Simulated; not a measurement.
Mg2TeS under changes of volume

One of the cells (28.475 Å³/atom); the others are scaled copies at fixed shape and fractional positions:

```
CELL_PARAMETERS angstrom
2.15477 1.24406 7.08151
-2.15477 1.24406 7.08151
0.00000 -2.48811 7.08151
ATOMIC_POSITIONS crystal
Te 0.87690 0.87690 0.87690
S 0.37388 0.37388 0.37388
Mg 0.48995 0.48995 0.48995
Mg 0.00928 0.00928 0.00928
```

The cell comes from a database or a generator and needn't be the stable form of this composition.

| Quantity | Value |
| --- | --- |
| Program | unnamed code |
| Functional | PBEsol |
| Potentials or basis | built-in PAW |
| Cutoff | 420 eV (not typed: the program's choice for these potentials) |
| k mesh | 7 × 7 × 7 |
| Occupations | fermi-dirac, width 0.05 eV |
| Spin | no spin polarisation |

| volume (Å³/atom) | energy over the lowest point (meV/atom) | pressure (GPa) | gap on the mesh (eV) | largest force (eV/Å) |
| --- | --- | --- | --- | --- |
| 26.766 | 3.34 | 1.5 | 1.54 | 0.144 |
| 27.336 | 0.00 | 0.4 | 1.48 | 0.104 |
| 27.905 | 0.15 | -0.5 | 1.43 | 0.066 |
| 28.475 | 3.43 | -1.3 | 1.38 | 0.031 |
| 29.044 | 9.55 | -2.1 | 1.32 | 0.030 |
| 29.614 | ? | ? | ? | ? |
| 30.183 | 29.15 | -3.4 | 1.22 | 0.092 |

Task: What does the run at 29.614 Å³/atom give?

Result: Energy over the lowest point 18.21 meV/atom; pressure -2.8 GPa; gap on the mesh 1.27 eV; largest force 0.062 eV/Å.

Worked out: A Birch-Murnaghan fit of order 3 (a polynomial in V^(-2/3)) to the other rows has its minimum at 27.59 Å³/atom with B0 = V·E''(V) = 45 GPa and B' = 4.1 at fixed shape and positions, which overstates the stiffness. It gives 18.21 meV/atom at 29.614 Å³/atom, against the run's 18.21, and -dE/dV = -2.8 GPa, against -2.8. A straight line through the other rows of the gap, of slope -2.65 eV per unit of ln V (its deformation potential), gives 1.27 eV, against the run's 1.27.

Energies are extrapolated to zero smearing.

Caveats: odd divisions of the mesh miss points on the zone boundary, where band edges often lie, so the gap on the mesh can be too wide; spin-orbit coupling is left out, which moves the levels of the heavy elements; the PAW data sets come from PBE, with cores solved anew for the run's functional, which leaves a small shift of forces and pressure.

A mesh can miss the band edges.

Timing: 7 timed runs behind this (PBEsol single point; inputs of 4 atoms) took 6.2 to 10 s of wall time each (median 9.3 s), on one thread of Intel Xeon at 2.3 GHz. Launch command: `dft run input.yaml --threads 1 --pin off --max-ram 3584MiB --backend cpu --events-out ev --progress --plain --runs-dir out`. The hosts were shared with other jobs. The program was a development build.
